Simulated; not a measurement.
**C3H3F3O: single points with varied inputs**

Aim: run C3H3F3O under a spread of inputs, and see what each costs and gives.

Program: an electronic-structure code, Gaussian basis. Level of theory: the settings change from run to run. These are calculated values, not measurements.

## (1) The relaxed structure

The geometry comes from an earlier relaxation with PBE0-D4 in a triple-zeta def2 set; it is a stationary point, not always the lowest conformer.

SMILES `FC[C@@]1(F)O[C@H]1F`, 10 atoms, charge 0, spin multiplicity 1.

Atoms are counted from 1 here; the program's logs count them from 0.

Bond lengths: F1–C2 1.372 Å, C2–C3 1.496 Å, C2–H8 1.091 Å, C2–H9 1.094 Å, C3–F4 1.346 Å, C3–O5 1.400 Å, C3–C6 1.450 Å, O5–C6 1.397 Å, C6–F7 1.343 Å, C6–H10 1.086 Å. Angles: F1–C2–C3 109.8°, F1–C2–H8 109.4°, F1–C2–H9 108.9°, C3–C2–H8 109.5°, C3–C2–H9 109.2°, H8–C2–H9 110.1°, C2–C3–F4 112.7°, C2–C3–O5 116.2°, C2–C3–C6 124.7°, F4–C3–O5 114.3°, F4–C3–C6 118.4°, O5–C3–C6 58.7°, C3–O5–C6 62.5°, C3–C6–O5 58.9°, C3–C6–F7 120.4°, C3–C6–H10 122.7°, O5–C6–F7 115.1°, O5–C6–H10 116.8° and more.

## (2) BHLYP/x2c-TZVPPall

Set apart from the defaults: finite nuclei, D4 dispersion, relativity set to scalar, the search for lower states set to light.

The input, in.yaml:

```yaml
crystal:
  periodic: [false, false, false]
  atoms:
    - {symbol: F, position_ang: [-1.860125, 0.025176, 1.083540]}
    - {symbol: C, position_ang: [-1.108790, 0.560118, 0.067631]}
    - {symbol: C, position_ang: [-0.030786, -0.400679, -0.324789]}
    - {symbol: F, position_ang: [-0.516645, -1.575434, -0.766498]}
    - {symbol: O, position_ang: [1.009692, 0.121731, -1.102504]}
    - {symbol: C, position_ang: [1.332414, -0.359548, 0.168976]}
    - {symbol: F, position_ang: [1.706193, 0.577547, 1.054908]}
    - {symbol: H, position_ang: [-0.658059, 1.495357, 0.403063]}
    - {symbol: H, position_ang: [-1.758080, 0.743980, -0.793681]}
    - {symbol: H, position_ang: [1.967385, -1.239448, 0.212456]}
basis:
  gaussian: {orbitals: x2c-TZVPPall, nuclear_model: gaussian}
hamiltonian: {xc: {name: BHLYP}, dispersion: d4, pseudopotentials: {relativity: scalar}}
scf: {lower_state_search: light}
```

Run with:

```console
$ dft run in.yaml --threads 4 --pin off --events-out ev --progress --plain --max-ram 10444MiB
```

Standard output:

```text
Functional definition: BHLYP
  name "BHLYP"
  cite "Becke, J. Chem. Phys. 98, 1372 (1993) doi:10.1063/1.464304"
  cite "Becke, Phys. Rev. A 38, 3098 (1988) doi:10.1103/PhysRevA.38.3098"
  cite "Lee, Yang & Parr, Phys. Rev. B 37, 785 (1988) doi:10.1103/PhysRevB.37.785"
  parameter a = 0.5
  exchange = (1 - a)*b88_x + a*exact_x
  correlation = lyp_c
1542 factors; their error is unknown
mean field evaluation 1: about -13362.7309 eV, gradient 4.3e1 eV
mean field evaluation 2: about -13363.1295 eV, gradient 4.2e1 eV
mean field evaluation 4: about -13365.5740 eV, gradient 2.2e0 eV
mean field evaluation 8: about -13365.5807 eV, gradient 2.5e-2 eV
mean field evaluation 16: about -13365.6628 eV, gradient 2.4e-4 eV
mean field -13365.66280238 eV, -491.1790484160 hartree, gradient 1.9e-5 eV, S^2 0.000000; 0 other end points of the search recorded, 0 dependent functions left out
reference -13365.66295199 eV, -491.1790539138 hartree; 28, 28 occupied and 231, 231 virtual orbitals, 1542 factors
Total energy: -13365.85500630 eV, -491.1861117795 hartree
Relativity: scalar
```

It took 5.5 s on 4 threads of Intel Xeon at 2.50GHz, shared host.

## (3) RPBE/cc-pVTZ-DK

Options: charge +1, multiplicity 2, atoms shaken by 0.03 Å, a grid of angular degree 23, a point charge of 1.00 e beside it, D4 dispersion.

The input, in.yaml:

```yaml
crystal:
  periodic: [false, false, false]
  atoms:
    - {symbol: F, position_ang: [-1.843754, 0.044749, 1.062173]}
    - {symbol: C, position_ang: [-1.145275, 0.531546, 0.104379]}
    - {symbol: C, position_ang: [-0.004951, -0.436184, -0.323997]}
    - {symbol: F, position_ang: [-0.469960, -1.561454, -0.743156]}
    - {symbol: O, position_ang: [1.034094, 0.142274, -1.059639]}
    - {symbol: C, position_ang: [1.325035, -0.373441, 0.153168]}
    - {symbol: F, position_ang: [1.729499, 0.560888, 1.057704]}
    - {symbol: H, position_ang: [-0.686107, 1.507334, 0.408953]}
    - {symbol: H, position_ang: [-1.766798, 0.696440, -0.813485]}
    - {symbol: H, position_ang: [1.926187, -1.243607, 0.147340]}
basis:
  gaussian: {orbitals: cc-pVTZ-DK, final_grid: {core_spheres: 8, valence_spheres: 7, degree: 23}, point_charges: [{charge: 1.00, position_ang: [6.348, 0.379, 0.026]}]}
total_charge: 1
magnetization: {spin_polarized: true, initial_magnetization: 1}
hamiltonian: {xc: {name: RPBE}, dispersion: d4}
```

The command is unchanged.

Standard output:

```text
Functional definition: RPBE
  name "RPBE"
  cite "Hammer, Hansen & Nørskov, Phys. Rev. B 59, 7413 (1999) doi:10.1103/PhysRevB.59.7413"
  cite "Perdew, Burke & Ernzerhof, Phys. Rev. Lett. 77, 3865 (1996) doi:10.1103/PhysRevLett.77.3865"
  parameter kappa = 0.804
  parameter beta = 0.06672455060314922
  exchange = rpbe_x(kappa = kappa, mu = beta*pi^2/3)
  correlation = pbe_c(beta = beta)
1280 factors; their error is unknown
mean field evaluation 1: about -13345.3781 eV, gradient 5.4e1 eV
mean field evaluation 2: about -13317.5967 eV, gradient 9.9e1 eV
mean field evaluation 4: about -13354.9646 eV, gradient 1.9e1 eV
mean field evaluation 8: about -13356.5191 eV, gradient 9.0e-1 eV
mean field evaluation 16: about -13356.4600 eV, gradient 2.5e-2 eV
mean field evaluation 32: about -13356.4600 eV, gradient 1.7e-5 eV
mean field -13356.45996846 eV, -490.8408505073 hartree, gradient 1.7e-5 eV, S^2 0.751247; 6 other end points of the search recorded, 0 dependent functions left out
reference -13356.46000310 eV, -490.8408517803 hartree; 28, 27 occupied and 224, 225 virtual orbitals, 1280 factors
Total energy: -13357.11067887 eV, -490.8647636738 hartree
Relativity: scalar
```

Wall time 13 s (4 threads of Intel Xeon at 2.50GHz, shared host).

⟨S²⟩ 0.751.

## (4) rPW86-PBE/def2-TZVPP

This run has D3(BJ) dispersion.

The input, in.yaml:

```yaml
crystal:
  periodic: [false, false, false]
  atoms:
    - {symbol: F, position_ang: [-1.860125, 0.025176, 1.083540]}
    - {symbol: C, position_ang: [-1.108790, 0.560118, 0.067631]}
    - {symbol: C, position_ang: [-0.030786, -0.400679, -0.324789]}
    - {symbol: F, position_ang: [-0.516645, -1.575434, -0.766498]}
    - {symbol: O, position_ang: [1.009692, 0.121731, -1.102504]}
    - {symbol: C, position_ang: [1.332414, -0.359548, 0.168976]}
    - {symbol: F, position_ang: [1.706193, 0.577547, 1.054908]}
    - {symbol: H, position_ang: [-0.658059, 1.495357, 0.403063]}
    - {symbol: H, position_ang: [-1.758080, 0.743980, -0.793681]}
    - {symbol: H, position_ang: [1.967385, -1.239448, 0.212456]}
basis:
  gaussian: {orbitals: def2-TZVPP}
hamiltonian: {xc: {name: rPW86-PBE}, dispersion: d3bj}
output: {forces: true}
```

Same command.

Standard output:

```text
Functional definition: rPW86-PBE
  name "rPW86-PBE"
  cite "Murray, Lee & Langreth, J. Chem. Theory Comput. 5, 2754 (2009) doi:10.1021/ct900365q"
  cite "Perdew, Burke & Ernzerhof, Phys. Rev. Lett. 77, 3865 (1996) doi:10.1103/PhysRevLett.77.3865"
  parent pbe
  exchange = rpw86_x
  correlation = pbe_c
1336 factors; their error is unknown
mean field evaluation 1: about -13378.9790 eV, gradient 6.0e1 eV
mean field evaluation 2: about -13371.7289 eV, gradient 8.7e1 eV
mean field evaluation 4: about -13385.4983 eV, gradient 4.7e0 eV
mean field evaluation 8: about -13385.5340 eV, gradient 1.4e-1 eV
mean field evaluation 16: about -13385.4951 eV, gradient 1.5e-2 eV
mean field -13385.49511683 eV, -491.9078725289 hartree, gradient 3.0e-5 eV, S^2 0.000000; 0 other end points of the search recorded, 0 dependent functions left out
the calculation of the forces begins
reference -13385.49520552 eV, -491.9078757882 hartree; 28, 28 occupied and 231, 231 virtual orbitals, 1336 factors
Total energy: -13385.66525429 eV, -491.9141249652 hartree
Atom 0 at    -1.860125     0.025176     1.083540 Å, force    -0.646875    -0.399713     0.832274 eV/Å
Atom 1 at    -1.108790     0.560118     0.067631 Å, force     0.317352     0.463816    -0.574190 eV/Å
Atom 2 at    -0.030786    -0.400679    -0.324789 Å, force    -0.289259     0.425867     0.548273 eV/Å
Atom 3 at    -0.516645    -1.575434    -0.766498 Å, force    -0.496781    -1.091839    -0.398755 eV/Å
Atom 4 at     1.009692     0.121731    -1.102504 Å, force     0.506235     0.609780    -1.306328 eV/Å
Atom 5 at     1.332414    -0.359548     0.168976 Å, force     0.157075    -0.891737     0.124885 eV/Å
Atom 6 at     1.706193     0.577547     1.054908 Å, force     0.407176     0.805286     0.838804 eV/Å
Atom 7 at    -0.658059     1.495357     0.403063 Å, force     0.033983     0.130576     0.022759 eV/Å
Atom 8 at    -1.758080     0.743980    -0.793681 Å, force    -0.069133     0.051846    -0.110099 eV/Å
Atom 9 at     1.967385    -1.239448     0.212456 Å, force     0.080227    -0.103882     0.022377 eV/Å
Dipole moment:     0.101145     0.065570    -0.050046 e Å
```

It took 9.6 s on 4 threads of Intel Xeon at 2.50GHz, shared host.

Largest force 1.528 eV/Å, dipole 0.63 D.

## (5) revPBE/STO-3G

Options: charge -1, multiplicity 2, a grid of angular degree 23, D3(BJ) dispersion.

Edit in.yaml of step 4 so:

```diff
@@ -14,4 +14,5 @@
 basis:
-  gaussian: {orbitals: def2-TZVPP}
-hamiltonian: {xc: {name: rPW86-PBE}, dispersion: d3bj}
-output: {forces: true}
+  gaussian: {orbitals: STO-3G, final_grid: {core_spheres: 8, valence_spheres: 7, degree: 23}}
+total_charge: -1
+magnetization: {spin_polarized: true, initial_magnetization: 1}
+hamiltonian: {xc: {name: revPBE}, dispersion: d3bj}
```

The command is unchanged.

Standard output:

```text
Functional definition: revPBE
  name "revPBE"
  cite "Zhang & Yang, Phys. Rev. Lett. 80, 890 (1998) doi:10.1103/PhysRevLett.80.890"
  cite "Perdew, Burke & Ernzerhof, Phys. Rev. Lett. 77, 3865 (1996) doi:10.1103/PhysRevLett.77.3865"
  parameter kappa = 1.245
  parameter beta = 0.06672455060314922
  exchange = pbe_x(kappa = kappa, mu = beta*pi^2/3)
  correlation = pbe_c(beta = beta)
560 factors; integrals over basis functions are off by at most 4.5e-5 eV
mean field evaluation 1: about -13156.2367 eV, gradient 1.5e1 eV
mean field evaluation 2: about -13153.2440 eV, gradient 3.0e1 eV
mean field evaluation 4: about -13157.7262 eV, gradient 1.9e0 eV
mean field evaluation 8: about -13157.6530 eV, gradient 4.5e-2 eV
mean field evaluation 16: about -13157.6530 eV, gradient 5.5e-5 eV
mean field -13157.65302959 eV, -483.5348302597 hartree, gradient 5.5e-5 eV, S^2 0.751220; 0 other end points of the search recorded, 0 dependent functions left out
reference -13157.65304676 eV, -483.5348308910 hartree; 29, 28 occupied and 9, 10 virtual orbitals, 560 factors
Total energy: -13158.10145499 eV, -483.5513095892 hartree
```

It took 0.81 s on 4 threads of Intel Xeon at 2.50GHz, shared host.

⟨S²⟩ 0.751.

## (6) B97/def2-TZVPP

Edit in.yaml of step 5 so:

```diff
@@ -14,5 +14,4 @@
 basis:
-  gaussian: {orbitals: STO-3G, final_grid: {core_spheres: 8, valence_spheres: 7, degree: 23}}
-total_charge: -1
-magnetization: {spin_polarized: true, initial_magnetization: 1}
-hamiltonian: {xc: {name: revPBE}, dispersion: d3bj}
+  gaussian: {orbitals: def2-TZVPP}
+hamiltonian: {xc: {name: B97}}
+output: {forces: true}
```

Launched as before.

Standard output:

```text
Functional definition: B97
  name "B97"
  cite "Becke, J. Chem. Phys. 107, 8554 (1997) doi:10.1063/1.475007"
  parameter cx = 0.1943
  parameter cx0 = 0.8094
  parameter cx1 = 0.5073
  parameter cx2 = 0.7481
  parameter css0 = 0.1737
  parameter css1 = 2.3487
  parameter css2 = -2.4868
  parameter cos0 = 0.9454
  parameter cos1 = 0.7471
  parameter cos2 = -4.5961
  exchange = spin_sum(e_x_unif_s*poly(b97_u_x, cx0, cx1, cx2)) + cx*exact_x
  correlation = spin_sum(e_c_pw_same_spin*poly(b97_u_same, css0, css1, css2))
      + integral(e_c_pw_opposite_spin*poly(b97_u_opposite, cos0, cos1, cos2))
1336 factors; their error is unknown
mean field evaluation 1: about -13353.5534 eV, gradient 4.8e1 eV
mean field evaluation 2: about -13352.1536 eV, gradient 5.7e1 eV
mean field evaluation 4: about -13357.3027 eV, gradient 2.6e0 eV
mean field evaluation 8: about -13357.3217 eV, gradient 6.6e-1 eV
mean field evaluation 16: about -13357.3223 eV, gradient 1.6e-4 eV
mean field -13357.32225755 eV, -490.8725390469 hartree, gradient 4.4e-5 eV, S^2 0.000000; 0 other end points of the search recorded, 0 dependent functions left out
the calculation of the forces begins
reference -13357.32227723 eV, -490.8725397701 hartree; 28, 28 occupied and 231, 231 virtual orbitals, 1336 factors
Total energy: -13357.32227723 eV, -490.8725397701 hartree
Atom 0 at    -1.860125     0.025176     1.083540 Å, force    -0.210967    -0.107039     0.257620 eV/Å
Atom 1 at    -1.108790     0.560118     0.067631 Å, force    -0.061086     0.289448    -0.132396 eV/Å
Atom 2 at    -0.030786    -0.400679    -0.324789 Å, force    -0.221206    -0.044889     0.081387 eV/Å
Atom 3 at    -0.516645    -1.575434    -0.766498 Å, force    -0.149462    -0.341341    -0.125365 eV/Å
Atom 4 at     1.009692     0.121731    -1.102504 Å, force     0.214651     0.241362    -0.533584 eV/Å
Atom 5 at     1.332414    -0.359548     0.168976 Å, force     0.302974    -0.302906     0.194098 eV/Å
Atom 6 at     1.706193     0.577547     1.054908 Å, force     0.145430     0.224213     0.257482 eV/Å
Atom 7 at    -0.658059     1.495357     0.403063 Å, force    -0.020439     0.025205     0.003144 eV/Å
Atom 8 at    -1.758080     0.743980    -0.793681 Å, force    -0.018063     0.019892    -0.013241 eV/Å
Atom 9 at     1.967385    -1.239448     0.212456 Å, force     0.018168    -0.003944     0.010856 eV/Å
Dipole moment:     0.101020     0.067390    -0.046844 e Å
```

Wall time 12 s (4 threads of Intel Xeon at 2.50GHz, shared host); peak memory 0.77 GiB.

Largest force 0.624 eV/Å, dipole 0.63 D.

(Part 1 of 2 ends here.)
